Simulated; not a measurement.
**W3N4: a W vacancy**

What does a W vacancy do to the electrons of W3N4 (Pm-3m host)? The defect is relaxed in a supercell and its densities are compared with the perfect crystal's.

Program: an electronic-structure code. Level of theory: DFT PBE, scalar-relativistic, plane waves, PAW. These are calculated values, not measurements.

**1. Starting point**

The structure is cubic, space group Pm-3m (No. 221). The conventional cell has a = 4.122 Å, b = 4.122 Å, c = 4.122 Å, α = 90.00°, β = 90.00°, γ = 90.00°. W (site symmetry 4/mmm) is surrounded by 6 N at 2.06 Å. Around N (site symmetry m-3m) lie 6 W at 2.06 Å. Around N (site symmetry 4/mmm) lie 4 W at 2.06 Å.

Coordinates:

```cif
data_structure
_symmetry_space_group_name_H-M 'Pm-3m'
_symmetry_Int_Tables_number 221
_cell_length_a 4.1220
_cell_length_b 4.1220
_cell_length_c 4.1220
_cell_angle_alpha 90.000
_cell_angle_beta 90.000
_cell_angle_gamma 90.000
_cell_volume 70.04
loop_
_atom_site_label
_atom_site_type_symbol
_atom_site_symmetry_multiplicity
_atom_site_Wyckoff_symbol
_atom_site_fract_x
_atom_site_fract_y
_atom_site_fract_z
_atom_site_occupancy
W1 W 3 c 0.50000 0.50000 0.00000 1
N1 N 1 b 0.50000 0.50000 0.50000 1
N2 N 3 d 0.50000 0.00000 0.00000 1
```

The runs take a perfect supercell of 56 atoms; the defect goes to fractional position (0.250, 0.250, 0.000).

**2. The perfect supercell**

input.yaml

```yaml
crystal:
  lattice:
    - [8.244, 0.0, 0.0]
    - [0.0, 8.244, 0.0]
    - [0.0, 0.0, 8.244]
  atoms:
    - { symbol: W, position: [0.25, 0.25, 0.0] }
    - { symbol: W, position: [0.25, 0.25, 0.5] }
    - { symbol: W, position: [0.25, 0.75, 0.0] }
    - { symbol: W, position: [0.25, 0.75, 0.5] }
    - { symbol: W, position: [0.75, 0.25, 0.0] }
    - { symbol: W, position: [0.75, 0.25, 0.5] }
    - { symbol: W, position: [0.75, 0.75, 0.0] }
    - { symbol: W, position: [0.75, 0.75, 0.5] }
    - { symbol: W, position: [0.0, 0.25, 0.25] }
    - { symbol: W, position: [0.0, 0.25, 0.75] }
    - { symbol: W, position: [0.0, 0.75, 0.25] }
    - { symbol: W, position: [0.0, 0.75, 0.75] }
    - { symbol: W, position: [0.5, 0.25, 0.25] }
    - { symbol: W, position: [0.5, 0.25, 0.75] }
    - { symbol: W, position: [0.5, 0.75, 0.25] }
    - { symbol: W, position: [0.5, 0.75, 0.75] }
    - { symbol: W, position: [0.25, 0.0, 0.25] }
    - { symbol: W, position: [0.25, 0.0, 0.75] }
    - { symbol: W, position: [0.25, 0.5, 0.25] }
    - { symbol: W, position: [0.25, 0.5, 0.75] }
    - { symbol: W, position: [0.75, 0.0, 0.25] }
    - { symbol: W, position: [0.75, 0.0, 0.75] }
    - { symbol: W, position: [0.75, 0.5, 0.25] }
    - { symbol: W, position: [0.75, 0.5, 0.75] }
    - { symbol: "N", position: [0.25, 0.25, 0.25] }
    - { symbol: "N", position: [0.25, 0.25, 0.75] }
    - { symbol: "N", position: [0.25, 0.75, 0.25] }
    - { symbol: "N", position: [0.25, 0.75, 0.75] }
    - { symbol: "N", position: [0.75, 0.25, 0.25] }
    - { symbol: "N", position: [0.75, 0.25, 0.75] }
    - { symbol: "N", position: [0.75, 0.75, 0.25] }
    - { symbol: "N", position: [0.75, 0.75, 0.75] }
    - { symbol: "N", position: [0.25, 0.0, 0.0] }
    - { symbol: "N", position: [0.25, 0.0, 0.5] }
    - { symbol: "N", position: [0.25, 0.5, 0.0] }
    - { symbol: "N", position: [0.25, 0.5, 0.5] }
    - { symbol: "N", position: [0.75, 0.0, 0.0] }
    - { symbol: "N", position: [0.75, 0.0, 0.5] }
    - { symbol: "N", position: [0.75, 0.5, 0.0] }
    - { symbol: "N", position: [0.75, 0.5, 0.5] }
    - { symbol: "N", position: [0.0, 0.25, 0.0] }
    - { symbol: "N", position: [0.0, 0.25, 0.5] }
    - { symbol: "N", position: [0.0, 0.75, 0.0] }
    - { symbol: "N", position: [0.0, 0.75, 0.5] }
    - { symbol: "N", position: [0.5, 0.25, 0.0] }
    - { symbol: "N", position: [0.5, 0.25, 0.5] }
    - { symbol: "N", position: [0.5, 0.75, 0.0] }
    - { symbol: "N", position: [0.5, 0.75, 0.5] }
    - { symbol: "N", position: [0.0, 0.0, 0.25] }
    - { symbol: "N", position: [0.0, 0.0, 0.75] }
    - { symbol: "N", position: [0.0, 0.5, 0.25] }
    - { symbol: "N", position: [0.0, 0.5, 0.75] }
    - { symbol: "N", position: [0.5, 0.0, 0.25] }
    - { symbol: "N", position: [0.5, 0.0, 0.75] }
    - { symbol: "N", position: [0.5, 0.5, 0.25] }
    - { symbol: "N", position: [0.5, 0.5, 0.75] }
basis:
  ecutwfc: 420
  fft_grid_basis: typed
kpoints:
  mp_grid: { grid: [2, 2, 2] }
hamiltonian:
  xc: pbe
  pseudopotentials: { kind: paw }
scf:
  occupations: { method: gaussian, width: 0.05 }
output:
  forces: true
  stress: false
  eigenvalues: true
  bader: false
  write_density: true
  volumetric_format: npy
```

Launch:

```
> dft run input.yaml --threads 8 --pin off --max-ram 16384MiB --backend cpu --events-out ev --progress --plain --runs-dir out
```

What it wrote, shortened:

```text
Warning: RAYON_NUM_THREADS=8 ignored (pool sized by the plan → 8); use --threads N
[...]
Pseudopotentials: kind: paw
Pseudopotential: W, paw, valence charge 14, recommended cutoff 420 eV (normal), W.paw
Pseudopotential: N, paw, valence charge 5, recommended cutoff 420 eV (normal), N.paw
Functional definition: PBE
[...]
Crystal: 56 atoms, lattice volume = 560.291 Å³
Basis set: ecut = 420 eV, 11019 PW (Γ), exchange–correlation on 120×120×120 points (8 copies of the dense FFT grid, shifted against one another)
Bands: 304, of which v1, the nominal top of the filled ones, is band 248 counted from 1 (247 counted from 0)
Symmetry: 384 space group operations
Space group: Pm-3m (ITA 221), of the structure as read, at distance tolerance 8.2e-5 Å
[...]
SCF converged after 9 iterations
Free energy (F): -261520.125938 eV
[...]
E sigma→0 (E₀):  -261520.102147 eV
Entropy (-TS):   -0.047582 eV (-0.850 meV/atom)
Fermi energy:    20.717102 eV
[...]
--- Forces (eV/Å), atoms counted from 1 ---
  atom   1  W     -0.00000000     0.00000000    -0.00000000
  atom   2  W     -0.00000000     0.00000000    -0.00000000
  atom   3  W     -0.00000000    -0.00000000    -0.00000000
  atom   4  W     -0.00000000    -0.00000000    -0.00000000
  atom   5  W     -0.00000000     0.00000000     0.00000000
  atom   6  W     -0.00000000    -0.00000000    -0.00000000
  atom   7  W     -0.00000000    -0.00000000     0.00000000
  atom   8  W     -0.00000000    -0.00000000    -0.00000000
[...]
--- Band table (eV) ---
[...]
```

Wall time 7.7 s (8 threads of Arm Neoverse V1, shared host); peak memory 3.1 GiB.

**3. Relaxing the defect cell**

Atoms within 3.2 Å of the site are nudged at random by about 0.03 Å, and the nearest get small starting moments, so that symmetry and spin can break.

input.yaml

```yaml
crystal:
  lattice:
    - [8.244, 0.0, 0.0]
    - [0.0, 8.244, 0.0]
    - [0.0, 0.0, 8.244]
  atoms:
    - { symbol: W, position: [0.25, 0.25, 0.5] }
    - { symbol: W, position: [0.25, 0.75, 0.0] }
    - { symbol: W, position: [0.25, 0.75, 0.5] }
    - { symbol: W, position: [0.75, 0.25, 0.0] }
    - { symbol: W, position: [0.75, 0.25, 0.5] }
    - { symbol: W, position: [0.75, 0.75, 0.0] }
    - { symbol: W, position: [0.75, 0.75, 0.5] }
    - { symbol: W, position: [-0.0001301743, 0.25221335, 0.2503507869] }
    - { symbol: W, position: [-0.0028463712, 0.2489497239, 0.7483751564] }
    - { symbol: W, position: [0.0, 0.75, 0.25] }
    - { symbol: W, position: [0.0, 0.75, 0.75] }
    - { symbol: W, position: [0.4938331449, 0.248246599, 0.2518085212] }
    - { symbol: W, position: [0.4958328047, 0.2488097758, 0.7453737334] }
    - { symbol: W, position: [0.5, 0.75, 0.25] }
    - { symbol: W, position: [0.5, 0.75, 0.75] }
    - { symbol: W, position: [0.2508206474, 0.0012837802, 0.2428145341] }
    - { symbol: W, position: [0.2504348325, -0.0010742296, 0.7473873224] }
    - { symbol: W, position: [0.2464855605, 0.499438753, 0.246325369] }
    - { symbol: W, position: [0.2444537146, 0.5040549268, 0.750026438] }
    - { symbol: W, position: [0.75, 0.0, 0.25] }
    - { symbol: W, position: [0.75, 0.0, 0.75] }
    - { symbol: W, position: [0.75, 0.5, 0.25] }
    - { symbol: W, position: [0.75, 0.5, 0.75] }
    - { symbol: "N", position: [0.2500116897, 0.2526319973, 0.2500820508], spin: 0.5 }
    - { symbol: "N", position: [0.2462185617, 0.2430178969, 0.746007406], spin: 0.5 }
    - { symbol: "N", position: [0.25, 0.75, 0.25] }
    - { symbol: "N", position: [0.25, 0.75, 0.75] }
    - { symbol: "N", position: [0.75, 0.25, 0.25] }
    - { symbol: "N", position: [0.75, 0.25, 0.75] }
    - { symbol: "N", position: [0.75, 0.75, 0.25] }
    - { symbol: "N", position: [0.75, 0.75, 0.75] }
    - { symbol: "N", position: [0.2469919665, -0.0011409203, 0.0061399047], spin: 0.5 }
    - { symbol: "N", position: [0.25, 0.0, 0.5] }
    - { symbol: "N", position: [0.2527030345, 0.5019582179, -0.0036350936], spin: 0.5 }
    - { symbol: "N", position: [0.25, 0.5, 0.5] }
    - { symbol: "N", position: [0.75, 0.0, 0.0] }
    - { symbol: "N", position: [0.75, 0.0, 0.5] }
    - { symbol: "N", position: [0.75, 0.5, 0.0] }
    - { symbol: "N", position: [0.75, 0.5, 0.5] }
    - { symbol: "N", position: [0.0018558096, 0.2485121313, -0.0014383722], spin: 0.5 }
    - { symbol: "N", position: [0.0, 0.25, 0.5] }
    - { symbol: "N", position: [0.0, 0.75, 0.0] }
    - { symbol: "N", position: [0.0, 0.75, 0.5] }
    - { symbol: "N", position: [0.507985319, 0.2501378777, -0.0094027517], spin: 0.5 }
    - { symbol: "N", position: [0.5, 0.25, 0.5] }
    - { symbol: "N", position: [0.5, 0.75, 0.0] }
    - { symbol: "N", position: [0.5, 0.75, 0.5] }
    - { symbol: "N", position: [0.0, 0.0, 0.25] }
    - { symbol: "N", position: [0.0, 0.0, 0.75] }
    - { symbol: "N", position: [0.0, 0.5, 0.25] }
    - { symbol: "N", position: [0.0, 0.5, 0.75] }
    - { symbol: "N", position: [0.5, 0.0, 0.25] }
    - { symbol: "N", position: [0.5, 0.0, 0.75] }
    - { symbol: "N", position: [0.5, 0.5, 0.25] }
    - { symbol: "N", position: [0.5, 0.5, 0.75] }
magnetization:
  spin_polarized: true
basis:
  ecutwfc: 420
  fft_grid_basis: typed
kpoints:
  mp_grid: { grid: [2, 2, 2] }
hamiltonian:
  xc: pbe
  pseudopotentials: { kind: paw }
scf:
  occupations: { method: gaussian, width: 0.05 }
output:
  forces: true
  stress: false
  eigenvalues: false
  bader: false
  write_density: false
  volumetric_format: npy
  populations: true
relax:
  adjacent_minimum: "off"
  max_steps: 30
  f_tol: 0.05
```

Launch:

```
> dft run input.yaml --threads 8 --pin off --max-ram 16384MiB --backend cpu --events-out ev --progress --plain --runs-dir out
```

What it wrote:

```text
settings of this run that can trade accuracy for cost: output.eigenvalues: false. Do not mix this run's numbers with those of runs without the same settings; the input reference describes each key
Warning: RAYON_NUM_THREADS=8 ignored (pool sized by the plan → 8); use --threads N
Engine: dft, aarch64-unknown-linux-gnu
[... 4 set-up lines as earlier in the session ...]
  parameter kappa = 0.804
  parameter beta = 0.06672455060314922
  exchange = pbe_x(kappa = kappa, mu = beta*pi^2/3)
  correlation = pbe_c(beta = beta)
Crystal: 55 atoms, lattice volume = 560.291 Å³
Basis set: ecut = 420 eV, 11019 PW (Γ), exchange–correlation on 120×120×120 points (8 copies of the dense FFT grid, shifted against one another)
Bands: 298, of which v1, the nominal top of the filled ones, is band 241 counted from 1 (240 counted from 0)
Symmetry: 1 space group operations
Space group: P1 (ITA 1), of the structure as read, at distance tolerance 8.2e-5 Å
Magnetic group: BNS 1.1 (UNI 1), of the structure as read, at distance tolerance 8.2e-5 Å
k-points: 8
Non-local potential: W, projectors of the file, l = 0: 3, l = 1: 2, l = 2: 2, l = 3: 1
Non-local potential: N, projectors of the file, l = 0: 2, l = 1: 2, l = 2: 1
PAW form: soft (Blöchl's): semilocal exchange-correlation on the pseudo side does not see the compensation charge
PAW one-centre angular grid: W, 590 points (default); XC on 64 Gauss nodes
PAW one-centre angular grid: N, 110 points (default); XC on 64 Gauss nodes
Initial density: superposition of atomic densities (chi_scale 0.1, normalization cell, long waves kept (reshape's long-wave potential 0.05 eV rms))
Starting moments: Σ|m| = 3 μB on 6 of 55 sites
Initial wavefunctions: pseudopotential atomic-orbital guess
Functional: x = pbe(κ = 0.804, μ = 0.2195149727645171), c = pbe(β = 0.06672455060314922)
SCF iter   1: F=—  HF=-251149.225530 eV  |F-HF|=—  |Δ(HF+E_count)|=         —  Δρ=7.90e-2 (↑7.70e-2 ↓7.90e-2)  dr2=1.63e2  dr2_m=4.04e-1  M=0.281 μB ∫|m|=1.158 μB  β_m=0.30  ethr=3.10e-3  ⟨swp⟩=6.8  Hψ=17838  notcnv=0  defer=165
Mixer restart at iter 1: flushing history
preconditioner: auto → Kerker (q_TF=auto, 2.661 Å⁻¹)  [metal: Δε(μ)=0.003 eV  Ē_g=10.737 eV  σ=0.050 eV  W_gap=0.03  n_scr=178 (ndim 8)  ℏωp=27.1 eV  f_vac=0.000  D(μ)=41.59/eV (n_scr^D=460)]
spin=Collinear: Kerker preconditioning applied to the charge; magnetization (m = ρ↑ − ρ↓) channel mixes plain (no charge-response kernel on spin).
SCF iter   2: F=—  HF=-251131.701482 eV  |F-HF|=—  |Δ(HF+E_count)|=    1.75e1  Δρ=4.06e-2 (↑3.78e-2 ↓4.06e-2)  dr2=4.00e1  dr2_m=2.51e-1  M=0.152 μB ∫|m|=0.999 μB  β_m=0.43  ethr=3.10e-3  ⟨swp⟩=3.0  Hψ=8455  notcnv=0  defer=585
SCF iter   3: F=—  HF=-251135.865603 eV  |F-HF|=—  |Δ(HF+E_count)|=    4.16e0  Δρ=1.67e-2 (↑1.42e-2 ↓1.67e-2)  dr2=3.45e0  dr2_m=7.16e-2  M=0.091 μB ∫|m|=0.592 μB  β_m=0.72  ethr=3.10e-3  ⟨swp⟩=3.1  Hψ=8362  notcnv=0  defer=614
SCF iter   4: F=—  HF=-251138.034452 eV  |F-HF|=—  |Δ(HF+E_count)|=    2.17e0  Δρ=6.49e-3 (↑6.24e-3 ↓6.49e-3)  dr2=1.30e0  dr2_m=7.44e-3  M=0.050 μB ∫|m|=0.259 μB  β_m=0.73  ethr=7.15e-4  ⟨swp⟩=3.2  Hψ=8066  notcnv=0  defer=603
SCF iter   5: F=—  HF=-251137.824549 eV  |F-HF|=—  |Δ(HF+E_count)|=   2.10e-1  Δρ=2.59e-3 (↑2.59e-3 ↓2.30e-3)  dr2=2.20e-1  dr2_m=1.04e-3  M=0.025 μB ∫|m|=0.133 μB  β_m=0.78  ethr=2.70e-4  ⟨swp⟩=2.9  Hψ=7340  notcnv=0  defer=610
SCF iter   6: F=—  HF=-251137.892021 eV  |F-HF|=—  |Δ(HF+E_count)|=         —  Δρ=1.21e-3 (↑1.21e-3 ↓1.05e-3)  dr2=5.86e-2  dr2_m=1.55e-4  M=0.017 μB ∫|m|=0.060 μB  β_m=0.78  ethr=4.56e-5  ⟨swp⟩=2.0  Hψ=7082  notcnv=0  defer=610
Mixer restart at iter 6: flushing history
SCF iter   7: F=—  HF=-251137.914065 eV  |F-HF|=—  |Δ(HF+E_count)|=   2.20e-2  Δρ=8.22e-4 (↑8.22e-4 ↓7.73e-4)  dr2=3.86e-2  dr2_m=4.27e-5  M=0.016 μB ∫|m|=0.037 μB  β_m=0.73  ethr=1.22e-5  ⟨swp⟩=2.0  Hψ=7183  notcnv=0  defer=610
[... 130 lines left out ...]
    - { symbol: N, position: [0.7339812403786893, 0.27041389188942594, 0.7556713192000671] }
    - { symbol: N, position: [0.7310741621887813, 0.7707958714097957, 0.26736807149722297] }
    - { symbol: N, position: [0.7316017289703121, 0.7699033960219243, 0.7677164945135424] }
    - { symbol: N, position: [0.25336673778929786, -0.0012004499050311955, -0.0036383293694771017] }
    - { symbol: N, position: [0.2540608368962851, -0.0016577309775591973, 0.49698916870275733] }
    - { symbol: N, position: [0.2543623316089202, 0.49840224450145765, -0.004755227480082535] }
    - { symbol: N, position: [0.2549852453716648, 0.5007424401710873, 0.49702610782967216] }
    - { symbol: N, position: [0.7527047979688302, -0.007787824396822343, -0.002157317819301453] }
    - { symbol: N, position: [0.7558611186279103, -0.006759420178969465, 0.4977166707135722] }
    - { symbol: N, position: [0.7531967756954958, 0.49282740400236796, -0.008897089897853988] }
    - { symbol: N, position: [0.7542423204392141, 0.4934740452360373, 0.4911030846782524] }
    - { symbol: N, position: [0.0013978078216809282, 0.243105378839689, -0.0018111649805602986] }
    - { symbol: N, position: [0.001199279546257902, 0.24613751097623615, 0.4986328549385368] }
    - { symbol: N, position: [0.0073198596731945415, 0.74446892933438, -0.00682808005814366] }
    - { symbol: N, position: [0.007679276984750585, 0.744638374314121, 0.4934033599753849] }
    - { symbol: N, position: [0.4994248001716454, 0.24935004674933195, -0.00218407868391276] }
    - { symbol: N, position: [0.5040473402947677, 0.24835030854204163, 0.497330303188499] }
    - { symbol: N, position: [0.5082730986023531, 0.7493113611884825, -0.007965203972646946] }
    - { symbol: N, position: [0.5081849251649293, 0.7489161511444934, 0.4917818742085616] }
    - { symbol: N, position: [0.007507978765132947, -0.010646311265287759, 0.24557151883701875] }
    - { symbol: N, position: [0.007826803159879566, -0.01130661964377877, 0.7510872978839465] }
    - { symbol: N, position: [0.006295779380358128, 0.4903082124555691, 0.24271061510623954] }
    - { symbol: N, position: [0.006193598010620629, 0.490190114285541, 0.7478238775429817] }
    - { symbol: N, position: [0.5073980583570298, -0.0012633493319800248, 0.24504575974370615] }
    - { symbol: N, position: [0.5078372946214846, -0.0010069001504960148, 0.7483492560792229] }
    - { symbol: N, position: [0.5075037773520503, 0.49792911517384764, 0.24375534250823364] }
    - { symbol: N, position: [0.5081378556102514, 0.4985178446858949, 0.747637908923509] }
--- Löwdin populations: 55 sites ---
  site symbol       q [e]    m [muB]
     0      W     12.9937     0.0000
     1      W     12.9896     0.0000
     2      W     12.9544     0.0000
     3      W     12.9601     0.0000
     4      W     12.9289     0.0000
     5      W     12.9930     0.0000
     6      W     13.0055     0.0000
     7      W     12.9440     0.0000
     8      W     12.9432     0.0000
     9      W     12.9962     0.0000
    10      W     12.9980     0.0000
    11      W     12.9061     0.0000
    12      W     12.9308     0.0000
    13      W     12.9895     0.0000
    14      W     12.9960     0.0000
    15      W     12.9067     0.0000
    16      W     12.9196     0.0000
    17      W     12.9241     0.0000
    18      W     12.9142     0.0000
    19      W     12.9919     0.0000
    20      W     12.9946     0.0000
    21      W     12.9986     0.0000
    22      W     13.0012     0.0000
    23      N      5.6362    -0.0000
    24      N      5.5882    -0.0000
    25      N      5.6711    -0.0000
    26      N      5.6834    -0.0000
    27      N      5.6727     0.0000
    28      N      5.6780     0.0000
    29      N      5.6561     0.0000
    30      N      5.6567    -0.0000
    31      N      5.6083    -0.0000
    32      N      5.7395    -0.0000
    33      N      5.5885    -0.0000
    34      N      5.7609    -0.0000
    35      N      5.6945    -0.0000
    36      N      5.6910    -0.0000
    37      N      5.6985    -0.0000
    38      N      5.6895    -0.0000
    39      N      5.5546    -0.0000
    40      N      5.7596    -0.0000
    41      N      5.7032    -0.0000
    42      N      5.6955    -0.0000
    43      N      5.6311    -0.0000
    44      N      5.7398    -0.0000
    45      N      5.6926    -0.0000
    46      N      5.6861    -0.0000
    47      N      5.6889    -0.0000
    48      N      5.6820    -0.0000
    49      N      5.6910    -0.0000
    50      N      5.6885    -0.0000
    51      N      5.7003    -0.0000
    52      N      5.6969    -0.0000
    53      N      5.6945    -0.0000
    54      N      5.6908    -0.0000
  spilling = 0.004381 (of n_electrons = 482.000000)
settings of this run that can trade accuracy for cost: output.eigenvalues: false. Do not mix this run's numbers with those of runs without the same settings; the input reference describes each key
```

It took 8.4 min on 8 threads of Arm Neoverse V1, shared host; peak memory 6.3 GiB.

```
step  energy from step 1 (eV)  largest force component (eV/Å)
   1                    0.000                           3.123
   2                   -1.759                           1.336
   3                   -2.946                           1.243
   4                   -2.449                           5.747
   5                   -4.891                           1.692
   6                   -6.251                           1.393
   7                   -6.824                           1.263
   8                   -7.029                           0.560
   9                   -6.993                           0.605
  10                   -7.090                           0.205
  11                   -7.104                           0.155
  12                   -7.108                           0.060
  13                   -7.110                           0.053
  14                   -7.104                           0.170
  15                   -7.112                           0.044
```

(Part 1 of 3 ends here.)
